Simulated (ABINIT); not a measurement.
# HfTaNO3 (Pmm2) in ABINIT: reference runs, part 2 of 2

ABINIT 10.8.3 (patched build).

### Step 3. Single point, PBE

The input, run.py:

```python
import json, os
import numpy as np
from ase.units import GPa
from ase.calculators.abinit import Abinit, AbinitProfile
from ase import Atoms

atoms = Atoms(['Ta', 'Hf', 'O', 'O', 'O', 'N'],
              cell=[[3.523455, 0.0, 0.0], [0.0, 3.589589, 0.0], [0.0, 0.0, 5.294251]],
              scaled_positions=[[0.5, 0.5, 0.760672], [0.0, 0.0, 0.238067], [0.0, 0.5, 0.059211], [0.5, 0.0, 0.438362], [0.0, 0.5, 0.57461], [0.5, 0.0, 0.929078]],
              pbc=True)

profile = AbinitProfile(command='abinit', pp_paths=[os.path.abspath('pseudos')])
params = dict(
    pps='pawxml', xc='PBE',
    chksymtnons=0,
    tolsym=1e-06,
    ecut=707.496,
    pawecutdg=1306.1465,
    pawxcdev=0,
    kptopt=1,
    ngkpt=[8, 8, 5],
    nshiftk=1,
    shiftk=[0.0, 0.0, 0.0],
    ixc=11,
    nband=29,
    occopt=3,
    tsmear=0.05,
    nstep=100,
    tolvrs=1e-09,
    prtwf=0,
    prtden=0,
)

atoms.calc = Abinit(profile=profile, directory='run', **params)
energy = atoms.get_potential_energy()
forces = atoms.get_forces()
stress = atoms.get_stress()
print(f'energy {energy:.6f} eV')
print('forces (eV/A)')
print(np.round(forces, 5))
print('stress (GPa, Voigt, tension positive)', np.round(stress / GPa, 4))
json.dump(dict(energy=energy, forces=forces.tolist(), stress=stress.tolist(), cell=atoms.cell.tolist(), frac=atoms.get_scaled_positions(wrap=False).tolist()), open('results.json', 'w'))
```

Potentials or basis: JTH PAW PBE v2.0.

Started as:

```sh
$ python run.py
```

The log of the run:

```text
energy -4566.538535 eV
forces (eV/A)
[[-0.      -0.       0.01485]
 [-0.      -0.      -0.04281]
 [-0.      -0.      -0.06244]
 [-0.      -0.       0.02416]
 [-0.      -0.       0.06851]
 [-0.      -0.      -0.00226]]
stress (GPa, Voigt, tension positive) [1.4128 0.9371 0.9719 0.     0.     0.    ]
```

abinit.in:

```text
chksymtnons 0
ecut 707.496 eV
ixc 11
kptopt 1
natom 6
nband 29
ngkpt
8 8 5
nshiftk 1
nsppol 1
nstep 100
occopt 3
pawecutdg 1306.1465 eV
pawxcdev 0
prtden 0
prtwf 0
shiftk
0.0 0.0 0.0
tolsym 1e-06
tolvrs 1e-09
tsmear 0.05 eV
#Definition of the unit cell
acell
1.00000000000000 1.00000000000000 1.00000000000000 Angstrom
rprim
3.52345500000000 0.00000000000000 0.00000000000000
0.00000000000000 3.58958900000000 0.00000000000000
0.00000000000000 0.00000000000000 5.29425100000000
chkprim 0 # Allow non-primitive cells
#Definition of the atom types
ntypat 4
znucl 7 8 72 73
#Enumerate different atomic species
typat
 4 3 2 2 2 1
pseudos "./pseudos/N.GGA_PBE-JTH.xml,
./pseudos/O.GGA_PBE-JTH.xml,
./pseudos/Hf.GGA_PBE-JTH.xml,
./pseudos/Ta.GGA_PBE-JTH.xml"
#Definition of the atoms
xcart
3.32918248335538 3.39167005715843 7.61028331583102
0.00000000000000 0.00000000000000 2.38178520853922
0.00000000000000 3.39167005715843 0.59238736986989
3.32918248335538 0.00000000000000 4.38567347673415
0.00000000000000 3.39167005715843 5.74879172114875
3.32918248335538 0.00000000000000 9.29513220219182
chkexit 1 # abinit.exit file in the running directory terminates after the current SCF
```

abinit.abo:

```text
.Version 10.8.3 of ABINIT
 Symmetries : space group Pm m 2 (# 25); Bravais oP (primitive ortho.)
================================================================================
 Values of the parameters that define the memory need of the present run
     intxc =       0    ionmov =       0      iscf =      17    lmnmax =      18
     lnmax =       6     mgfft =      48  mpssoang =       3    mqgrid =    3121
     natom =       6  nloc_mem =       2    nspden =       1   nspinor =       1
    nsppol =       1      nsym =       4    n1xccc =       1    ntypat =       4
    occopt =       3   xclevel =       2
       mpw =        2886          nfft =       49152          nkpt =          75
 PAW method is used; the additional fine FFT grid is defined by:
   mgfftf=        64    nfftf =    129600
================================================================================
================================================================================

--------------------------------------------------------------------------------
------------- Echo of variables that govern the present computation ------------
--------------------------------------------------------------------------------
 -outvars: echo values of preprocessed input variables --------
            acell      1.8897261259E+00  1.8897261259E+00  1.8897261259E+00 Bohr
              amu      1.40067400E+01  1.59994000E+01  1.78490000E+02
                       1.80947900E+02
[... 312 lines left out ...]
  sigma(3 3)=  3.30331418E-05  sigma(2 1)=  0.00000000E+00

-Cartesian components of stress tensor (GPa)         [Pressure= -1.1073E+00 GPa]
- sigma(1 1)=  1.41280672E+00  sigma(3 2)=  0.00000000E+00
- sigma(2 2)=  9.37090528E-01  sigma(3 1)=  0.00000000E+00
- sigma(3 3)=  9.71868584E-01  sigma(2 1)=  0.00000000E+00

== END DATASET(S) ==============================================================
================================================================================

 -outvars: echo values of variables after computation  --------
            acell      1.8897261259E+00  1.8897261259E+00  1.8897261259E+00 Bohr
           etotal     -1.6781719486E+02
            fcart     -0.0000000000E+00 -0.0000000000E+00  2.8877899728E-04
                      -0.0000000000E+00 -0.0000000000E+00 -8.3259570859E-04
                      -0.0000000000E+00 -0.0000000000E+00 -1.2142241485E-03
                      -0.0000000000E+00 -0.0000000000E+00  4.6983730563E-04
                      -0.0000000000E+00 -0.0000000000E+00  1.3322256246E-03
                      -0.0000000000E+00 -0.0000000000E+00 -4.4022070418E-05
            rprim      3.5234550000E+00  0.0000000000E+00  0.0000000000E+00
                       0.0000000000E+00  3.5895890000E+00  0.0000000000E+00
                       0.0000000000E+00  0.0000000000E+00  5.2942510000E+00
           strten      4.8020324215E-05  3.1851059671E-05  3.3033141770E-05
                       0.0000000000E+00  0.0000000000E+00  0.0000000000E+00
           xangst      1.7617274999E+00  1.7947944999E+00  4.0271884965E+00
                      -6.6052855663E-11 -6.7293042848E-11  1.2603864528E+00
                      -6.6052855663E-11  1.7947944999E+00  3.1347789595E-01
                       1.7617274999E+00 -6.7293042848E-11  2.3207984568E+00
                      -6.6052855663E-11  1.7947944999E+00  3.0421295670E+00
                       1.7617274999E+00 -6.7293042848E-11  4.9187721304E+00
             xred      4.9999999998E-01  4.9999999998E-01  7.6067199997E-01
                      -1.8746615371E-11 -1.8746726393E-11  2.3806699999E-01
                      -1.8746615371E-11  4.9999999998E-01  5.9210999998E-02
                       4.9999999998E-01 -1.8746726393E-11  4.3836199998E-01
                      -1.8746615371E-11  4.9999999998E-01  5.7460999998E-01
                       4.9999999998E-01 -1.8746726393E-11  9.2907799997E-01
 Calculation completed.
```

What came out:

```
Free energy            : -4566.5385 eV
Pressure               : -1.1 GPa
Largest force          : 0.069 eV/Å
Band gap on the k mesh : 1.90 eV, indirect (least direct gap 2.02 eV)
```

Forces on the atoms (eV/Å):
```
Ta   0.000  0.000  0.015
Hf   0.000  0.000 -0.043
O    0.000  0.000 -0.062
O    0.000  0.000  0.024
O    0.000  0.000  0.069
N    0.000  0.000 -0.002
```

Levels at points of the mesh, in eV from the valence-band top:
```csv
k point,band 20,band 21,band 22,band 23,band 24,band 25,band 26,band 27,band 28,band 29
"(0.00, 0.00, 0.00)",-2.80,-2.12,-1.52,-0.98,-0.18,1.90,2.71,4.29,4.62,4.93
"(0.50, 0.00, 0.00)",-3.05,-2.87,-2.42,-1.13,-0.86,2.15,3.16,3.74,4.79,5.00
"(0.00, 0.50, 0.00)",-2.81,-2.57,-2.45,-1.87,0.00,2.02,3.52,4.06,4.43,4.75
"(0.50, 0.50, 0.00)",-2.64,-2.35,-1.92,-1.54,-0.82,2.55,3.89,4.00,4.13,4.64
```

Caveat: spin-orbit coupling is left out, which moves the levels of the heavy elements; an odd mesh through Γ misses points on the zone boundary, where band edges often lie; the atomic spheres overlap.

### Step 4. Single point, PBE (atoms moved at random, drawn with an rms of 0.05 Å)

The input, run.abi:

```
# Pseudopotentials
pp_dirpath "./"
pseudos "Ta.GGA_PBE-JTH.xml, Hf.GGA_PBE-JTH.xml, O.GGA_PBE-JTH.xml, N.GGA_PBE-JTH.xml"

# Structure
acell 6.6583649624 6.78334011 10.004684425
rprim
     1.0000000000     0.0000000000     0.0000000000
     0.0000000000     1.0000000000     0.0000000000
     0.0000000000     0.0000000000     1.0000000000
ntypat 4
znucl 73 72 8 7
natom 6
typat 1 2 3 3 3 4
xred
     0.5052030000     0.4938460000     0.7607360000
     0.0168030000    -0.0131020000     0.2432130000
    -0.0030080000     0.5136250000     0.0662380000
     0.5151610000     0.0105670000     0.4410660000
     0.0061610000     0.5044050000     0.5685830000
     0.4940750000     0.0068170000     0.9314530000
chkprim 0
chksymtnons 0
tolsym 1.0e-6

# Plane-wave basis
ecut 26.0
pawecutdg 48.0
pawxcdev 0

# k points
kptopt 1
ngkpt 8 8 5
nshiftk 1
shiftk 0.0 0.0 0.0

# Exchange and correlation
ixc 11

# Bands and occupations
nband 29
occopt 3
tsmear 0.05 eV

# SCF cycle
nstep 100
tolvrs 1.0e-9

# Output
iomode 3
prtwf 0
prtden 0
prteig 0
prtebands 0
enunit 1
```

Potentials or basis: JTH PAW PBE v2.0.

Started as:

```sh
$ abinit run.abi > log 2>&1
```

run.abo:

```text
.Version 10.8.3 of ABINIT
 Symmetries : space group P1 (#  1); Bravais aP (primitive triclinic)
================================================================================
 Values of the parameters that define the memory need of the present run
     intxc =       0    ionmov =       0      iscf =      17    lmnmax =      18
     lnmax =       6     mgfft =      48  mpssoang =       3    mqgrid =    3121
     natom =       6  nloc_mem =       2    nspden =       1   nspinor =       1
    nsppol =       1      nsym =       1    n1xccc =       1    ntypat =       4
    occopt =       3   xclevel =       2
       mpw =        2886          nfft =       49152          nkpt =         162
 PAW method is used; the additional fine FFT grid is defined by:
   mgfftf=        64    nfftf =    129600
================================================================================
================================================================================

--------------------------------------------------------------------------------
------------- Echo of variables that govern the present computation ------------
--------------------------------------------------------------------------------
 -outvars: echo values of preprocessed input variables --------
            acell      6.6583649624E+00  6.7833401100E+00  1.0004684425E+01 Bohr
              amu      1.80947900E+02  1.78490000E+02  1.59994000E+01
                       1.40067400E+01
          chkprim           0
      chksymtnons           0
             ecut      2.60000000E+01 Hartree
           enunit           1
[... 299 lines left out ...]
  sigma(2 2)= -2.55518429E-07  sigma(3 1)= -1.08206200E-05
  sigma(3 3)=  5.29356577E-05  sigma(2 1)= -5.74566962E-06

-Cartesian components of stress tensor (GPa)         [Pressure= -8.6063E-01 GPa]
- sigma(1 1)=  1.03198909E+00  sigma(3 2)= -2.58198577E+00
- sigma(2 2)= -7.51761173E-03  sigma(3 1)= -3.18353632E-01
- sigma(3 3)=  1.55742082E+00  sigma(2 1)= -1.69043437E-01

== END DATASET(S) ==============================================================
================================================================================

 -outvars: echo values of variables after computation  --------
            acell      6.6583649624E+00  6.7833401100E+00  1.0004684425E+01 Bohr
           etotal     -1.6781327302E+02
            fcart      1.6838613231E-03  1.8865606717E-03  9.7279731403E-04
                       1.4725765465E-04  2.9181624989E-02  2.3503147548E-03
                      -9.2522154579E-04 -3.2509237322E-02 -1.5083090733E-02
                      -5.1971449243E-03  1.0285045800E-03  2.5596441204E-03
                       2.6664006614E-03  3.1324767766E-03  1.3528771474E-02
                       1.6248468309E-03 -2.7199296954E-03 -4.3284369307E-03
           strten      3.5076596179E-05 -2.5551842903E-07  5.2935657724E-05
                      -8.7759912696E-05 -1.0820620010E-05 -5.7456696240E-06
           xangst      1.7800600351E+00  1.7727041681E+00  4.0275273260E+00
                       5.9204614324E-02 -4.7030795046E-02  1.2876306676E+00
                      -1.0598552633E-02  1.8437026489E+00  3.5068059750E-01
                       1.8151466000E+00  3.7931186937E-02  2.3351141100E+00
                       2.1708006240E-02  1.8106066383E+00  3.0102211143E+00
                       1.7408510279E+00  2.4470228197E-02  4.9313459733E+00
             xred      5.0520300000E-01  4.9384600000E-01  7.6073600000E-01
                       1.6803000000E-02 -1.3102000000E-02  2.4321300000E-01
                      -3.0080000000E-03  5.1362500000E-01  6.6238000000E-02
                       5.1516100000E-01  1.0567000000E-02  4.4106600000E-01
                       6.1610000000E-03  5.0440500000E-01  5.6858300000E-01
                       4.9407500000E-01  6.8170000000E-03  9.3145300000E-01
 Calculation completed.
```

What came out:

| Property | Result |
| --- | --- |
| Free energy | -4566.4318 eV |
| Pressure | -0.9 GPa |
| Largest force | 1.843 eV/Å |
| Band gap on the k mesh | 1.97 eV, indirect (least direct gap 2.04 eV) |

Forces in eV/Å, atoms in the order of the input:
```
Ta   0.087  0.097  0.050
Hf   0.008  1.501  0.121
O   -0.048 -1.672 -0.776
O   -0.267  0.053  0.132
O    0.137  0.161  0.696
N    0.084 -0.140 -0.223
```

Caveat: spin-orbit coupling is left out, which moves the levels of the heavy elements; an odd mesh through Γ misses points on the zone boundary, where band edges often lie; the atomic spheres overlap.
